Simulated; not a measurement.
# BGeH (singlet): correlated methods under varied settings at angle Ge1–B2–H3 = 140.1°

What do other methods and options give for BGeH (singlet) at this geometry, and how long do they take?

Computed with an electronic-structure code, Gaussian basis. Level: the settings change from run to run.

19 further runs of the same task are left out: 13 that didn't finish, 6 set aside as unsound or not needed.

## (1) The geometry

The geometry derives from a PBE0/def2-TZVP stationary point (not a proven minimum). One angle is set to the value named; bond lengths are kept. No spin-orbit coupling is included. The filled d shell of Ge may be among the frozen orbitals whatever the setting's name suggests; the logs give the count.

3 atoms, charge 0, spin multiplicity 1.

Atoms are counted from 1 here; the program's logs count them from 0.

Bond lengths: Ge1–B2 1.963 Å, B2–H3 1.188 Å. Angles: Ge1–B2–H3 140.1°.

Coordinates:

```xyz
3
BGeH
Ge    0.0889    0.0000    0.2715
B    -0.5808    0.0000   -1.5735
H    -0.1755    0.0000   -2.6901
```

## (2) CISD/STO-3G

The input, in.yaml:

```yaml
crystal:
  periodic: [false, false, false]
  atoms:
    - {symbol: Ge, position_ang: [0.088881, 0.000000, 0.271512]}
    - {symbol: B, position_ang: [-0.580830, 0.000000, -1.573511]}
    - {symbol: H, position_ang: [-0.175536, 0.000000, -2.690078]}
basis:
  gaussian: {orbitals: STO-3G}
hamiltonian: {pseudopotentials: {relativity: none}}
correlation: {active_space: {ras: {orbitals: [9, 0, 5], electrons: 18, max_holes: 2, max_particles: 2}, fixed_orbitals: true}}
output: {forces: true}
```

Started as:

```sh
dft run in.yaml --threads 1 --pin off --events-out ev --progress --plain --max-ram 2393MiB
```

Log:

```text
Functional definition: HF
  name "HF"
  cite "Fock, Z. Phys. 61, 126 (1930) doi:10.1007/BF01340294"
  parent pbe
  exchange = exact_x
  correlation = 0
247 factors; integrals over basis functions are off by at most 3.1e-5 eV
mean field evaluation 1: about -56502.9922 eV, gradient 1.2e1 eV
mean field evaluation 2: about -56502.9943 eV, gradient 1.2e1 eV
mean field evaluation 4: about -56503.7962 eV, gradient 2.0e0 eV
mean field evaluation 8: about -56503.8493 eV, gradient 2.3e-2 eV
mean field evaluation 16: about -56503.8488 eV, gradient 1.2e-4 eV
mean field evaluation 32: about -56503.8881 eV, gradient 1.2e-6 eV
mean field evaluation 64: about -56503.8856 eV, gradient 6.0e-1 eV
mean field -56503.88805767 eV, -2076.4795864086 hartree, gradient 9.3e-7 eV, S^2 0.000000; 6 other end points of the search recorded, 0 dependent functions left out
reference -56503.88805767 eV, -2076.4795864086 hartree; 19, 19 occupied and 5, 5 virtual orbitals, 247 factors
state -56506.89265036 eV, -2076.5900031533 hartree
the calculation of the forces begins
Total energy: -56506.89265036 eV, -2076.5900031533 hartree
Atom 0 at     0.088881     0.000000     0.271512 Å, force    -1.137357    -0.000000    -1.918361 eV/Å
Atom 1 at    -0.580830     0.000000    -1.573511 Å, force     1.869033     0.000000     1.910272 eV/Å
Atom 2 at    -0.175536     0.000000    -2.690078 Å, force    -0.731676    -0.000000     0.008089 eV/Å
Dipole moment:     0.005231     0.000000    -0.060939 e Å
```

Wall time 1.4 s (1 thread of Intel Xeon Platinum 8259CL at 2.50GHz, shared host).

From the report: 1,420 determinants.

## (3) CCSD on UHF/STO-3G

The input, in.yaml:

```yaml
crystal:
  periodic: [false, false, false]
  atoms:
    - {symbol: Ge, position_ang: [0.088881, 0.000000, 0.271512]}
    - {symbol: B, position_ang: [-0.580830, 0.000000, -1.573511]}
    - {symbol: H, position_ang: [-0.175536, 0.000000, -2.690078]}
basis:
  gaussian: {orbitals: STO-3G}
magnetization: {spin_polarized: true, initial_magnetization: 0}
correlation: {method: ccsd, electrons: all}
scf: {lower_state_search: off}
```

Same command.

Log (excerpt; [...] marks lines left out):

```text
Functional definition: HF
  name "HF"
  cite "Fock, Z. Phys. 61, 126 (1930) doi:10.1007/BF01340294"
  parent pbe
[...]
247 factors; integrals over basis functions are off by at most 3.1e-5 eV
[...]
mean field -56505.33140895 eV, -2076.5326285896 hartree, gradient 1.5e-6 eV, S^2 1.126399; 0 other end points of the search recorded, 0 dependent functions left out
reference -56505.33140895 eV, -2076.5326285896 hartree; 19, 19 occupied and 5, 5 virtual orbitals, 247 factors
second order -1.23038313 eV of doubles, -0.00000000 eV of singles
cycle   1  -1.56977791 eV  change   -3.4e-1 eV  update   8.0e-2
[...]
cycle  30  -2.25108599 eV  change   -6.0e-6 eV  update   1.4e-5
Total energy: -56507.58249494 eV, -2076.6153544740 hartree
Checks for a lower state left out: stability, starts, cluster_reference, orbital_swaps, neighbouring_geometries, increment
```

It took 2.2 s on 1 thread of Intel Xeon Platinum 8259CL at 2.50GHz, shared host.

From the report: ⟨S²⟩ of the determinant 1.126 (pure singlet: 0.00); correlation -2.2511 eV; T1 0.040; largest double amplitude 0.24. The determinant is far from a pure spin state, so its energy mixes those of several spin states (harmless only where they are near-degenerate, as at dissociation).

## (4) CISD/cc-pVTZ

The input, in.yaml:

```yaml
crystal:
  periodic: [false, false, false]
  atoms:
    - {symbol: Ge, position_ang: [0.088881, 0.000000, 0.271512]}
    - {symbol: B, position_ang: [-0.580830, 0.000000, -1.573511]}
    - {symbol: H, position_ang: [-0.175536, 0.000000, -2.690078]}
basis:
  gaussian: {orbitals: cc-pVTZ}
correlation: {active_space: {ras: {orbitals: [4, 0, 68], electrons: 8, max_holes: 2, max_particles: 2}, fixed_orbitals: true}}
accuracy: high
```

Launched as before.

Log:

```text
Functional definition: HF
  name "HF"
  cite "Fock, Z. Phys. 61, 126 (1930) doi:10.1007/BF01340294"
  parent pbe
  exchange = exact_x
  correlation = 0
1246 factors; integrals over basis functions are off by at most 4.6e-9 eV
mean field evaluation 1: about -57157.6299 eV, gradient 1.1e1 eV
mean field evaluation 2: about -57157.6883 eV, gradient 1.1e1 eV
mean field evaluation 4: about -57158.4539 eV, gradient 2.3e0 eV
mean field evaluation 8: about -57158.4998 eV, gradient 4.6e-1 eV
mean field evaluation 16: about -57158.5078 eV, gradient 8.5e-7 eV
mean field evaluation 32: about -57158.5083 eV, gradient 1.8e-3 eV
mean field evaluation 64: about -57158.4973 eV, gradient 9.4e-9 eV
mean field evaluation 96: about -57158.5075 eV, gradient 2.7e-2 eV
mean field -57158.50841627 eV, -2100.5364408696 hartree, gradient 1.2e-8 eV, S^2 0.000000; 8 other end points of the search recorded, 0 dependent functions left out
reference -57158.50841627 eV, -2100.5364408696 hartree; 19, 19 occupied and 68, 68 virtual orbitals, 1246 factors
state -57163.58088106 eV, -2100.7228505122 hartree
Total energy: -57163.58088106 eV, -2100.7228505122 hartree
```

Run time: 17 s. Hardware: 1 thread of Intel Xeon Platinum 8259CL at 2.50GHz, shared host; peak memory 0.36 GiB.

From the report: 101,865 determinants.

## (5) BCCD on UHF/cc-pVDZ

The input, in.yaml:

```yaml
crystal:
  periodic: [false, false, false]
  atoms:
    - {symbol: Ge, position_ang: [0.088881, 0.000000, 0.271512]}
    - {symbol: B, position_ang: [-0.580830, 0.000000, -1.573511]}
    - {symbol: H, position_ang: [-0.175536, 0.000000, -2.690078]}
basis:
  gaussian: {orbitals: cc-pVDZ, fitting: {mean_field: def2-universal-jkfit}}
magnetization: {spin_polarized: true, initial_magnetization: 0}
correlation: {method: bccd, electrons: valence}
accuracy: high
```

The command is unchanged.

Log (excerpt; [...] marks lines left out):

```text
Functional definition: HF
  name "HF"
  cite "Fock, Z. Phys. 61, 126 (1930) doi:10.1007/BF01340294"
  parent pbe
[...]
359 factors; integrals over basis functions are off by at most 2.7e-1 eV
[...]
mean field -57157.46946208 eV, -2100.4982600070 hartree, gradient 2.3e-8 eV, S^2 1.118103; 33 other end points of the search recorded, 0 dependent functions left out
determinant -57157.46946208 eV, -2100.4982600070 hartree, with singles and doubles -57162.15750469 eV, -2100.6705423953 hartree
determinant -57157.36706036 eV, -2100.4944968135 hartree, with singles and doubles -57162.15976963 eV, -2100.6706256304 hartree
determinant -57156.73645513 eV, -2100.4713224985 hartree, with singles and doubles -57161.62891954 eV, -2100.6511172495 hartree
determinant -57156.65266798 eV, -2100.4682433776 hartree, with singles and doubles -57161.60085353 eV, -2100.6500858427 hartree
[...]
determinant -57156.47023367 eV, -2100.4615390402 hartree, with singles and doubles -57161.67587104 eV, -2100.6528426850 hartree
determinant -57156.44953416 eV, -2100.4607783473 hartree, with singles and doubles -57161.70825865 eV, -2100.6540329080 hartree
determinant -57156.43945642 eV, -2100.4604079973 hartree, with singles and doubles -57161.68293832 eV, -2100.6531024029 hartree
10 core orbitals not correlated: weight in the atoms' cores, before any rotation towards them, 1.000 or more for the frozen orbitals, at most 0.000 for the correlated occupied ones
reference -57157.46946208 eV, -2100.4982600070 hartree; 9, 9 occupied and 27, 27 virtual orbitals, 359 factors
second order -3.67346728 eV of doubles, -0.00000000 eV of singles
cycle   1  -4.70280960 eV  change   -7.1e-3 eV  update   2.5e-2
[...]
cycle  33  -4.68813347 eV  change   6.8e-10 eV  update   1.1e-9
WARN: the results are in doubt because among natural orbitals full CI differs from the method by +0.338 eV
Total energy: -57162.15759554 eV, -2100.6705457342 hartree
In doubt: among natural orbitals full CI differs from the method by +0.338 eV
```

Wall time 58 s (1 thread of Intel Xeon Platinum 8259CL at 2.50GHz, shared host).

From the report: ⟨S²⟩ of the determinant 1.118 (pure singlet: 0.00); correlation -4.6881 eV; largest double amplitude 0.13. The determinant is far from a pure spin state, so its energy mixes those of several spin states (harmless only where they are near-degenerate, as at dissociation). The program marks this result as in doubt; its last lines say why.

## (6) The runs in one table

 † marks a result that the program doubts.

```tsv
level	correlated	functions	energy (eV)	time
CISD/STO-3G	valence	24	-56506.8927	1.4 s
CCSD on UHF/STO-3G	all	24	-56507.5825	2.2 s
CISD/cc-pVTZ	outside noble gas	87	-57163.5809	17 s
BCCD on UHF/cc-pVDZ †	valence	46	-57162.1576	58 s
```

## (7) Results

| quantity | value |
| --- | --- |
| runs | 4 |
| quickest | CISD/STO-3G, 1.4 s |
| slowest | BCCD on UHF/cc-pVDZ †, 58 s |

What this shows: Total energies in different bases, with other cores or another treatment of relativity can't be set against each other. BCCD on UHF/cc-pVDZ † took 41 times as long as CISD/STO-3G; the jobs differ in more than the method.
